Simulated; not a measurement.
# NiCl2: how well frozen cores do, part 2 of 3

The same cell of NiCl2 is computed with full-potential LAPW, PAW with frozen cores and all-electron PAW on datasets made for the crystal, to set the results side by side.

DFT PBE; a database cell (COD). «Crystal datasets» are all-electron PAW datasets made for this crystal. Earlier steps stand in the parts before.

## Step 3: PAW with frozen cores

The input, input.yaml:

```yaml
crystal:
  lattice:
    - [3.0403617824, -1.7717644172, 0.0]
    - [3.0403617824, 1.7717644172, 0.0]
    - [-2.0364215598, 0.0, 5.7818568366]
  atoms:
    - { symbol: Ni, position: [0.0, 0.0, 0.0], spin: 1.5 }
    - { symbol: Cl, position: [0.25, 0.25, 0.75] }
    - { symbol: Cl, position: [0.75, 0.75, 0.25] }
magnetization:
  spin_polarized: true
kpoints:
  mp_grid: { grid: [12, 12, 7] }
  band_path:
    path:
      - [0.0, 0.0, 0.0]
      - [-0.3454305648, 0.3454305648, 0.0]
      - [-0.6545694352, -0.3454305648, 0.0]
      - [-0.5, -0.5, 0.0]
      - [0.0, 0.0, 0.0]
      - [-0.5, -0.5, 0.5]
      - [-0.6860171946, -0.3139828054, 0.5]
      - [-0.3139828054, 0.3139828054, 0.5]
      - [0.0, 0.0, 0.5]
    npoints: 8
scf:
  occupations: { method: fermi_dirac, width: 0.03 }
hamiltonian:
  xc: pbe
  pseudopotentials: { kind: paw }
output:
  forces: true
  stress: true
  eigenvalues: true
  efg: { contact_densities: true }
  populations: true
  bader: true
  dos: { projected: true, de: 0.2, e_range: [-14, 8] }
```

Standard output:

```text
Engine: dft
Pseudopotentials: kind: paw
Pseudopotential: Ni, paw, valence charge 18, recommended cutoff 420 eV (normal)
Pseudopotential: Cl, paw, valence charge 7, recommended cutoff 420 eV (normal)
Functional definition: PBE
  parameter kappa = 0.804
  parameter beta = 0.06672455060314922
  exchange = pbe_x(kappa = kappa, mu = beta*pi^2/3)
  correlation = pbe_c(beta = beta)
Crystal: 3 atoms, lattice volume = 62.291 Å³
Basis set: ecut = 420 eV, 1219 PW (Γ), exchange–correlation on 48×48×90 points (8 copies of the dense FFT grid, shifted against one another)
Bands: 21, of which v1, the nominal top of the filled ones, is band 16 counted from 1 (15 counted from 0)
Symmetry: 4 space group operations
Space group: C2/m (ITA 12), of the structure as read, at distance tolerance 4.0e-5 Å
Magnetic group: BNS 12.58 (UNI 65), of the structure as read, at distance tolerance 4.0e-5 Å
k-points: 277 of 1008
Non-local potential: Ni, projectors of the file, l = 0: 3, l = 1: 2, l = 2: 3, l = 3: 1
Non-local potential: Cl, projectors of the file, l = 0: 2, l = 1: 2, l = 2: 2
PAW form: soft (Blöchl's): semilocal exchange-correlation on the pseudo side does not see the compensation charge
PAW one-centre angular grid: Ni, 590 points (default); XC on 64 Gauss nodes
PAW one-centre angular grid: Cl, 110 points (default); XC on 64 Gauss nodes
Initial density: superposition of atomic densities (chi_scale 0.1, normalization cell, long waves kept (reshape's long-wave potential 0.27 eV rms))
Starting moments: Σ|m| = 1.5 μB on 1 of 3 sites
Initial wavefunctions: pseudopotential atomic-orbital guess
Functional: x = pbe(κ = 0.804, μ = 0.2195149727645171), c = pbe(β = 0.06672455060314922)
SCF iter   1: F=—  HF=-8002.431972 eV  |F-HF|=—  |Δ(HF+E_count)|=         —  Δρ=2.17e-1 (↑6.21e-2 ↓2.17e-1)  dr2=4.91e1  dr2_m=3.77e0  M=0.175 μB ∫|m|=0.177 μB  β_m=0.30  ethr=3.10e-3  ⟨swp⟩=5.7  Hψ=53406  notcnv=0
Mixer restart at iter 1: flushing history
preconditioner: auto → Kerker (q_TF=auto, 2.442 Å⁻¹)  [metal: Δε(μ)=0.001 eV  Ē_g=10.267 eV  σ=0.030 eV  W_gap=0.01  n_scr=16 (ndim 8)  ℏωp=23.0 eV  f_vac=0.046  D(μ)=4.58/eV (n_scr^D=48)]
spin=Collinear: Kerker preconditioning applied to the charge; magnetization (m = ρ↑ − ρ↓) channel mixes plain (no charge-response kernel on spin).
SCF iter   2: F=—  HF=-8001.434180 eV  |F-HF|=—  |Δ(HF+E_count)|=   9.98e-1  Δρ=5.01e-2 (↑3.05e-2 ↓5.01e-2)  dr2=3.21e0  dr2_m=5.66e-1  M=1.999 μB ∫|m|=2.002 μB  β_m=0.30  ethr=3.10e-3  ⟨swp⟩=3.3  Hψ=34383  notcnv=0
preconditioner: auto → none  [insulator: Δε(μ)=0.175 eV  Ē_g=10.434 eV  σ=0.030 eV  W_gap=0.90  n_scr=16 (ndim 8)  ℏωp=23.0 eV  f_vac=0.033  D(μ)=0.04/eV (n_scr^D=0)  ε∞_Penn≈5.9]
SCF iter   3: F=—  HF=-8000.585408 eV  |F-HF|=—  |Δ(HF+E_count)|=   8.49e-1  Δρ=5.07e-2 (↑1.97e-2 ↓5.07e-2)  dr2=2.97e-1  dr2_m=5.56e-1  M=2.000 μB ∫|m|=2.013 μB  β_m=0.37  ethr=3.10e-3  ⟨swp⟩=3.1  Hψ=24782  notcnv=0
SCF iter   4: F=—  HF=-8000.199016 eV  |F-HF|=—  |Δ(HF+E_count)|=         —  Δρ=2.47e-2 (↑1.31e-2 ↓2.47e-2)  dr2=3.40e-2  dr2_m=1.75e-1  M=2.000 μB ∫|m|=2.027 μB  β_m=0.37  ethr=9.29e-4  ⟨swp⟩=2.2  Hψ=27241  notcnv=0  defer=38
Mixer restart at iter 4: flushing history
SCF iter   5: F=—  HF=-8000.289690 eV  |F-HF|=—  |Δ(HF+E_count)|=   9.07e-2  Δρ=1.66e-2 (↑1.02e-2 ↓1.66e-2)  dr2=1.42e-2  dr2_m=8.91e-2  M=2.000 μB ∫|m|=2.036 μB  β_m=0.69  ethr=1.06e-4  ⟨swp⟩=3.0  Hψ=23284  notcnv=0  defer=41
SCF iter   6: F=—  HF=-8000.420259 eV  |F-HF|=—  |Δ(HF+E_count)|=   1.31e-1  Δρ=6.21e-3 (↑2.50e-3 ↓6.21e-3)  dr2=3.83e-2  dr2_m=3.35e-3  M=2.000 μB ∫|m|=2.056 μB  β_m=0.62  ethr=4.43e-5  ⟨swp⟩=3.6  Hψ=27141  notcnv=0  defer=46
SCF iter   7: F=—  HF=-8000.410401 eV  |F-HF|=—  |Δ(HF+E_count)|=   9.86e-3  Δρ=2.56e-3 (↑2.39e-3 ↓2.56e-3)  dr2=8.43e-3  dr2_m=1.23e-4  M=2.000 μB ∫|m|=2.058 μB  β_m=0.54  ethr=4.43e-5  ⟨swp⟩=3.0  Hψ=28412  notcnv=0  defer=341
SCF iter   8: F=—  HF=-8000.408172 eV  |F-HF|=—  |Δ(HF+E_count)|=   2.23e-3  Δρ=2.18e-3 (↑5.38e-4 ↓2.18e-3)  dr2=4.71e-3  dr2_m=4.42e-4  M=2.000 μB ∫|m|=2.059 μB  β_m=0.44  ethr=2.64e-5  ⟨swp⟩=2.2  Hψ=22674  notcnv=0  defer=344
SCF iter   9: F=—  HF=-8000.407696 eV  |F-HF|=—  |Δ(HF+E_count)|=   4.76e-4  Δρ=8.63e-4 (↑1.16e-4 ↓8.63e-4)  dr2=5.79e-4  dr2_m=9.70e-5  M=2.000 μB ∫|m|=2.059 μB  β_m=0.57  ethr=1.47e-5  ⟨swp⟩=2.1  Hψ=14579  notcnv=0  defer=343
SCF iter  10: F=—  HF=-8000.407662 eV  |F-HF|=—  |Δ(HF+E_count)|=   3.41e-5  Δρ=1.41e-4 (↑6.86e-5 ↓1.41e-4)  dr2=9.82e-6  dr2_m=4.84e-6  M=2.000 μB ∫|m|=2.059 μB  β_m=0.65  ethr=1.81e-6  ⟨swp⟩=1.8  Hψ=14677  notcnv=0  defer=343
SCF iter  11: F=—  HF=-8000.407670 eV  |F-HF|=—  |Δ(HF+E_count)|=   8.27e-6  Δρ=2.21e-5 (↑1.78e-5 ↓2.21e-5)  dr2=5.71e-8  dr2_m=2.10e-7  M=2.000 μB ∫|m|=2.059 μB  β_m=0.71  ethr=3.07e-8  ⟨swp⟩=2.0  Hψ=17856  notcnv=0  defer=343
SCF iter  12: F=—  HF=-8000.407670 eV  |F-HF|=—  |Δ(HF+E_count)|=   1.83e-7  Δρ=7.47e-6 (↑1.69e-6 ↓7.47e-6)  dr2=3.77e-8  dr2_m=1.07e-8  M=2.000 μB ∫|m|=2.059 μB  β_m=0.79  ethr=1.78e-10  ⟨swp⟩=2.0  Hψ=19390  notcnv=0  defer=343
SCF iter  13: F=-8000.407670 eV  HF=-8000.407670 eV  |F-HF|=8.00e-11  |Δ(HF+E_count)|=  7.15e-10  Δρ=6.11e-7 (↑1.73e-7 ↓6.11e-7)  dr2=1.91e-10  dr2_m=6.71e-11  M=2.000 μB ∫|m|=2.059 μB  ethr=1.18e-10  ⟨swp⟩=4.2  Hψ=44932  notcnv=0
SCF 1 converged in 13 iterations: F = -8000.407670 eV  dr2 = 1.91e-10
NSCF: frozen V_eff on 65 k-points
SCF converged after 13 iterations
Magnetization: 2.0000 μB (17.0000 up, 15.0000 down)
Absolute magnetization: 2.0575 μB (∫|ρ↑−ρ↓|, with the PAW one-centre terms)
Spin contamination: 0.0027 ħ² per cell (⟨S²⟩ above its minimum at these occupations)
Per-site moments (μB) at R_I (Å): [(1.5085772190943931, 1.0277269734390024), (0.2080899134459607, 1.0277269734390024), (0.20808991344596056, 1.0277269734390024)]
Free energy (F): -8000.407670 eV
Harris-Foulkes:  -8000.407670 eV  (|F-HF|=8.00e-11)
Internal energy: -8000.407670 eV  (E = F + TS)
E sigma→0 (E₀):  -8000.407670 eV
Fermi energy:    5.221293 eV
--- Per-component energies (eV) ---
  E_band       = -532.665762
  E_kinetic    = 595.382375
  E_local      = -6104.624803  (includes V_loc(G=0)·N_el)
  E_nonlocal   = 700.708348
  E_hartree    = 2574.980883
  E_xc         = -294.444272
  E_vxc        = -347.209574  (∫ρ·V_xc dr)
  E_paw        = -2953.111944  (= ΣΔE_a)
  E_vpaw       = -526.885595  (= ΣTr[D̂ρ^β])
  E_aug_tail   = 0.000682  (compensation charges beyond the density's cutoff)
  E_ewald      = -2519.298939
  E_smearing   = -0.000000  (= −TS)
  E_closure    = -0.000000  (closes the sum)
  Σ components = -8000.407670   (vs F -8000.407670, Δ=0.00e0)
--- Forces (eV/Å), atoms counted from 1 ---
  atom   1  Ni     0.00000000     0.00000000     0.00000000
  atom   2  Cl    -0.00537145     0.00000000     1.17729384
  atom   3  Cl     0.00537145     0.00000000    -1.17729384
  max |Σ_I F_I| component: 0.00e0 eV/Å
--- Stress (GPa, compression-positive) ---
       -3.483151       0.000000       0.075199
        0.000000      -3.992490       0.000000
        0.075211       0.000000      -5.637953
  P = ⅓ Tr σ = -4.3712 GPa (-43.712 kbar)
--- PAW observables at the nuclei: V_zz in 10²¹ V/m², potentials from the cell's mean, atoms counted from 1 ---
  atom   1  Ni V_zz =    +0.850107   η = 0.4142   by run symmetry: allowed
            electrostatic potential = -3563.158775 V   contact ρ = 130385.500499 e/Å³   contact ρ_s (e/Å³): all electrons -2.148739, valence +2.218531
  atom   2  Cl V_zz =    -0.893598   η = 0.2281   by run symmetry: allowed
            electrostatic potential = -1774.432811 V   contact ρ = 24097.590619 e/Å³   contact ρ_s (e/Å³): all electrons +0.850046, valence +0.912175
  atom   3  Cl V_zz =    -0.893598   η = 0.2281   by run symmetry: allowed
            electrostatic potential = -1774.432811 V   contact ρ = 24097.590619 e/Å³   contact ρ_s (e/Å³): all electrons +0.850046, valence +0.912175
--- Band table (eV; the first three rows and the last of 554) ---
  k-point 0 ↑: bands = ["-99.0269", "-59.4343", "-59.3935", "-59.3831", "-10.3891", "-9.5453", "-0.1503", "1.2251", "1.2401", "3.0699", "3.0874", "3.3817", "3.5250", "3.5533", "3.6011", "4.5619", "4.5796", "8.9317", "11.1407", "14.0930", "14.2156"]
  k-point 1 ↑: bands = ["-99.0269", "-59.4343", "-59.3935", "-59.3831", "-10.3586", "-9.5866", "-0.0304", "1.2306", "1.2456", "3.0695", "3.0869", "3.2326", "3.4981", "3.5109", "3.5391", "4.5833", "4.6015", "9.1580", "11.1751", "14.1511", "14.2733"]
  k-point 2 ↑: bands = ["-99.0269", "-59.4343", "-59.3935", "-59.3831", "-10.2752", "-9.6939", "0.2945", "1.2433", "1.2583", "2.7340", "3.0684", "3.0860", "3.4406", "3.4725", "3.4822", "4.6281", "4.6471", "9.6769", "11.2432", "14.2955", "14.4167"]
  k-point 276 ↓: bands = ["-97.1286", "-57.5584", "-57.5505", "-57.5474", "-9.2099", "-9.1707", "0.2675", "1.0042", "1.9795", "2.3116", "2.3472", "2.7949", "4.0282", "4.3390", "4.4134", "6.0735", "6.1157", "10.4821", "12.0949", "13.5269", "14.1304"]
--- Löwdin populations: 3 sites ---
  site symbol       q [e]    m [muB]
     0     Ni     17.0573     1.4582
     1     Cl      7.3921     0.2751
     2     Cl      7.3921     0.2751
  spilling = 0.004956 (of n_electrons = 32.000000)
--- Bader charges: 3 sites ---
  site symbol  charge [e]  shift [e]    m [muB]
     0     Ni      0.9842     0.0026     1.5029
     1     Cl     -0.4921     0.0013     0.2485
     2     Cl     -0.4921     0.0013     0.2485
  estimated error of the sums over rays = 3.5e-4 e
```

Wall time 86 s (1 thread, shared host).

In short: pressure -4.37 GPa; gap 1.10 eV; largest force 1.177 eV/Å; spin moments Ni1 1.51, Cl2 0.21 μB; Vzz Ni1 0.85 (η = 0.41), Cl2 -0.89 (η = 0.23) (10²¹ V/m²).

```csv
atom,Bader charge (e),basin volume (Å³)
Ni1,+0.98,11.55
Cl2,-0.49,25.37
```

(Part 2 of 3 ends here.)
